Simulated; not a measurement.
# Li (Fm-3m): the volume at zero pressure

Aim: the volume at which the pressure of Li (Fm-3m) vanishes.

This is Li in the fcc structure; at room conditions it is bcc.

Computed with an electronic-structure code (DFT PBEsol, scalar-relativistic, plane waves, PAW, unless a step's input says otherwise).

### Step 1. The system as given

It takes space group Fm-3m (No. 225, cubic). The conventional cell has a = 4.404 Å, b = 4.404 Å, c = 4.404 Å, α = 90.00°, β = 90.00°, γ = 90.00°. Li (site symmetry m-3m) is surrounded by 12 Li at 3.11 Å.

Coordinates:

```
CELL_PARAMETERS angstrom
0.00000 2.20200 2.20200
2.20200 0.00000 2.20200
2.20200 2.20200 0.00000
ATOMIC_POSITIONS crystal
Li 0.00000 0.00000 0.00000
```

### Step 2. First run, at the start cell

Input file input.yaml:

```yaml
crystal:
  lattice:
    - [0.0, 2.202, 2.202]
    - [2.202, 0.0, 2.202]
    - [2.202, 2.202, 0.0]
  atoms:
    - { symbol: Li, position: [0.0, 0.0, 0.0] }
basis:
  ecutwfc: 420
  ecutrho_ratio: 4
kpoints:
  mp_grid: { grid: [18, 18, 18] }
hamiltonian:
  xc: pbesol
scf:
  occupations: { method: gaussian, width: 0.05 }
output:
  forces: true
  stress: true
  eigenvalues: true
```

The run is started by

```
$ dft run input.yaml --threads 1 --pin off --max-ram 2560MiB --backend cpu --events-out ev --progress --plain --runs-dir out
```

Log, cut to the lines that bear on the results:

```text
Warning: RAYON_NUM_THREADS=1 ignored (pool sized by the plan → 1); use --threads N
[...]
Pseudopotentials: kind: paw
Pseudopotential: Li, paw, valence charge 3, recommended cutoff 420 eV (normal), Li.paw
Functional definition: PBEsol
[...]
Crystal: 1 atoms, lattice volume = 21.354 Å³
Basis set: ecut = 420 eV, 411 PW (Γ), exchange–correlation on 48×48×48 points (8 copies of the dense FFT grid, shifted against one another)
Bands: 6, of which v1, the nominal top of the filled ones, is band 2 counted from 1 (1 counted from 0)
Symmetry: 48 space group operations
Space group: Fm-3m (ITA 225), of the structure as read, at distance tolerance 2.8e-5 Å
k-points: 195 of 5832
[...]
SCF iter   1: F=—  HF=-202.999038 eV  |F-HF|=—  |Δ(HF+E_count)|=         —  Δρ=1.40e-3  dr2=1.32e-4  ethr=1.77e-3  ⟨swp⟩=4.5  Hψ=9088  notcnv=0
[...]
SCF iter   6: F=-202.998474 eV  HF=-202.998474 eV  |F-HF|=2.84e-14  |Δ(HF+E_count)|=  2.56e-13  Δρ=1.29e-9  dr2=1.24e-16  ethr=1.00e-12  ⟨swp⟩=1.8  Hψ=3601  notcnv=0
[...]
SCF converged after 6 iterations
Free energy (F): -202.998474 eV
[...]
E sigma→0 (E₀):  -202.998225 eV
Entropy (-TS):   -0.000498 eV (-0.498 meV/atom)
Fermi energy:    0.875275 eV
[...]
--- Forces (eV/Å), atoms counted from 1 ---
  atom   1  Li     0.00000000     0.00000000     0.00000000
[...]
--- Stress (GPa, compression-positive) ---
       -0.718792       0.000000       0.000000
        0.000000      -0.718792       0.000000
        0.000000      -0.000000      -0.718792
  P = ⅓ Tr σ = -0.7188 GPa (-7.188 kbar)
--- Band table (eV; the first three rows and the last of 195) ---
  k-point 0: bands = ["-45.1676", "-2.6363", "14.7549", "14.7549", "14.7549", "18.4668"]
[...]
```

Wall time 3.5 s (1 thread of Intel Xeon at 2.50GHz (Skylake/Cascade Lake), shared host); peak memory 0.31 GiB.

Result: volume 21.354 Å³/atom, pressure -0.72 GPa, metallic.

### Step 3. Volume adjusted, run 2

input.yaml: that of step 2 with these lines changed.

```diff
@@ -2,5 +2,5 @@
   lattice:
-    - [0.0, 2.202, 2.202]
-    - [2.202, 0.0, 2.202]
-    - [2.202, 2.202, 0.0]
+    - [0.0, 2.1984770787, 2.1984770787]
+    - [2.1984770787, 0.0, 2.1984770787]
+    - [2.1984770787, 2.1984770787, 0.0]
   atoms:
```

The run is started by

```
$ dft run input.yaml --threads 1 --pin off --max-ram 2560MiB --backend cpu --events-out ev --progress --plain --runs-dir out
```

Log, cut to the lines that bear on the results:

```text
Warning: RAYON_NUM_THREADS=1 ignored (pool sized by the plan → 1); use --threads N
[...]
Pseudopotentials: kind: paw
Pseudopotential: Li, paw, valence charge 3, recommended cutoff 420 eV (normal), Li.paw
Functional definition: PBEsol
[...]
Crystal: 1 atoms, lattice volume = 21.252 Å³
Basis set: ecut = 420 eV, 411 PW (Γ), exchange–correlation on 48×48×48 points (8 copies of the dense FFT grid, shifted against one another)
Bands: 6, of which v1, the nominal top of the filled ones, is band 2 counted from 1 (1 counted from 0)
Symmetry: 48 space group operations
Space group: Fm-3m (ITA 225), of the structure as read, at distance tolerance 2.8e-5 Å
k-points: 195 of 5832
[...]
SCF iter   1: F=—  HF=-202.999479 eV  |F-HF|=—  |Δ(HF+E_count)|=         —  Δρ=1.40e-3  dr2=1.32e-4  ethr=1.77e-3  ⟨swp⟩=4.6  Hψ=9083  notcnv=0
[...]
SCF iter   6: F=-202.998916 eV  HF=-202.998916 eV  |F-HF|=5.68e-14  |Δ(HF+E_count)|=  1.14e-13  Δρ=1.15e-9  dr2=1.08e-16  ethr=1.00e-12  ⟨swp⟩=1.8  Hψ=3600  notcnv=0
[...]
SCF converged after 6 iterations
Free energy (F): -202.998916 eV
[...]
E sigma→0 (E₀):  -202.998668 eV
Entropy (-TS):   -0.000496 eV (-0.496 meV/atom)
Fermi energy:    0.889719 eV
[...]
--- Forces (eV/Å), atoms counted from 1 ---
  atom   1  Li     0.00000000    -0.00000000     0.00000000
[...]
--- Stress (GPa, compression-positive) ---
       -0.664551       0.000000      -0.000000
       -0.000000      -0.664551       0.000000
        0.000000      -0.000000      -0.664551
  P = ⅓ Tr σ = -0.6646 GPa (-6.646 kbar)
--- Band table (eV; the first three rows and the last of 195) ---
  k-point 0: bands = ["-45.1446", "-2.6281", "14.8166", "14.8166", "14.8166", "18.5354"]
[...]
```

Wall time 3.2 s (1 thread of Intel Xeon at 2.50GHz (Skylake/Cascade Lake), shared host); peak memory 0.31 GiB.

Read off: volume 21.252 Å³/atom, pressure -0.66 GPa, metallic.

### Step 4. A new volume, run 3

input.yaml: that of step 3 with these lines changed.

```diff
@@ -2,5 +2,5 @@
   lattice:
-    - [0.0, 2.1984770787, 2.1984770787]
-    - [2.1984770787, 0.0, 2.1984770787]
-    - [2.1984770787, 2.1984770787, 0.0]
+    - [0.0, 2.1609082085, 2.1609082085]
+    - [2.1609082085, 0.0, 2.1609082085]
+    - [2.1609082085, 2.1609082085, 0.0]
   atoms:
```

The run is started by

```
$ dft run input.yaml --threads 1 --pin off --max-ram 2560MiB --backend cpu --events-out ev --progress --plain --runs-dir out
```

Log, cut to the lines that bear on the results:

```text
Warning: RAYON_NUM_THREADS=1 ignored (pool sized by the plan → 1); use --threads N
[...]
Pseudopotentials: kind: paw
Pseudopotential: Li, paw, valence charge 3, recommended cutoff 420 eV (normal), Li.paw
Functional definition: PBEsol
[...]
Crystal: 1 atoms, lattice volume = 20.181 Å³
Basis set: ecut = 420 eV, 411 PW (Γ), exchange–correlation on 48×48×48 points (8 copies of the dense FFT grid, shifted against one another)
Bands: 6, of which v1, the nominal top of the filled ones, is band 2 counted from 1 (1 counted from 0)
Symmetry: 48 space group operations
Space group: Fm-3m (ITA 225), of the structure as read, at distance tolerance 2.7e-5 Å
k-points: 195 of 5832
[...]
SCF iter   1: F=—  HF=-203.001854 eV  |F-HF|=—  |Δ(HF+E_count)|=         —  Δρ=1.45e-3  dr2=1.33e-4  ethr=1.77e-3  ⟨swp⟩=4.5  Hψ=9062  notcnv=0
[...]
SCF iter   6: F=-203.001286 eV  HF=-203.001286 eV  |F-HF|=8.53e-14  |Δ(HF+E_count)|=  2.27e-13  Δρ=9.85e-10  dr2=9.27e-17  ethr=1.00e-12  ⟨swp⟩=1.8  Hψ=3601  notcnv=0
[...]
SCF converged after 6 iterations
Free energy (F): -203.001286 eV
[...]
E sigma→0 (E₀):  -203.001055 eV
Entropy (-TS):   -0.000462 eV (-0.462 meV/atom)
Fermi energy:    1.048466 eV
[...]
--- Forces (eV/Å), atoms counted from 1 ---
  atom   1  Li     0.00000000     0.00000000     0.00000000
[...]
--- Stress (GPa, compression-positive) ---
       -0.020253       0.000000       0.000000
        0.000000      -0.020253       0.000000
       -0.000000       0.000000      -0.020253
  P = ⅓ Tr σ = -0.0203 GPa (-0.203 kbar)
--- Band table (eV; the first three rows and the last of 195) ---
  k-point 0: bands = ["-44.8948", "-2.5347", "15.4944", "15.4944", "15.4944", "19.2888"]
[...]
```

Wall time 3.3 s (1 thread of Intel Xeon at 2.50GHz (Skylake/Cascade Lake), shared host); peak memory 0.3 GiB.

This gives: volume 20.181 Å³/atom, pressure -0.02 GPa, no gap.

### Step 5. The runs together

```csv
run,functional,volume (Å³/atom),pressure (GPa),energy from the first of its functional (meV/atom),k mesh
1,PBEsol,21.354,-0.72,0.0,18×18×18
2,PBEsol,21.252,-0.66,-0.4,18×18×18
3,PBEsol,20.181,-0.02,-2.8,18×18×18
```

### Step 6. Outcome

```
         quantity                                                                      value
           volume                                                             20.181 Å³/atom
         pressure                                                                  -0.02 GPa
conventional cell  a = 4.322 Å, b = 4.322 Å, c = 4.322 Å, α = 90.00°, β = 90.00°, γ = 90.00°
  gap on the mesh                                                               none (metal)
```

What this shows: The volume went from 21.35 to 20.18 Å³/atom (-5.5 %), where 0.02 GPa is left.
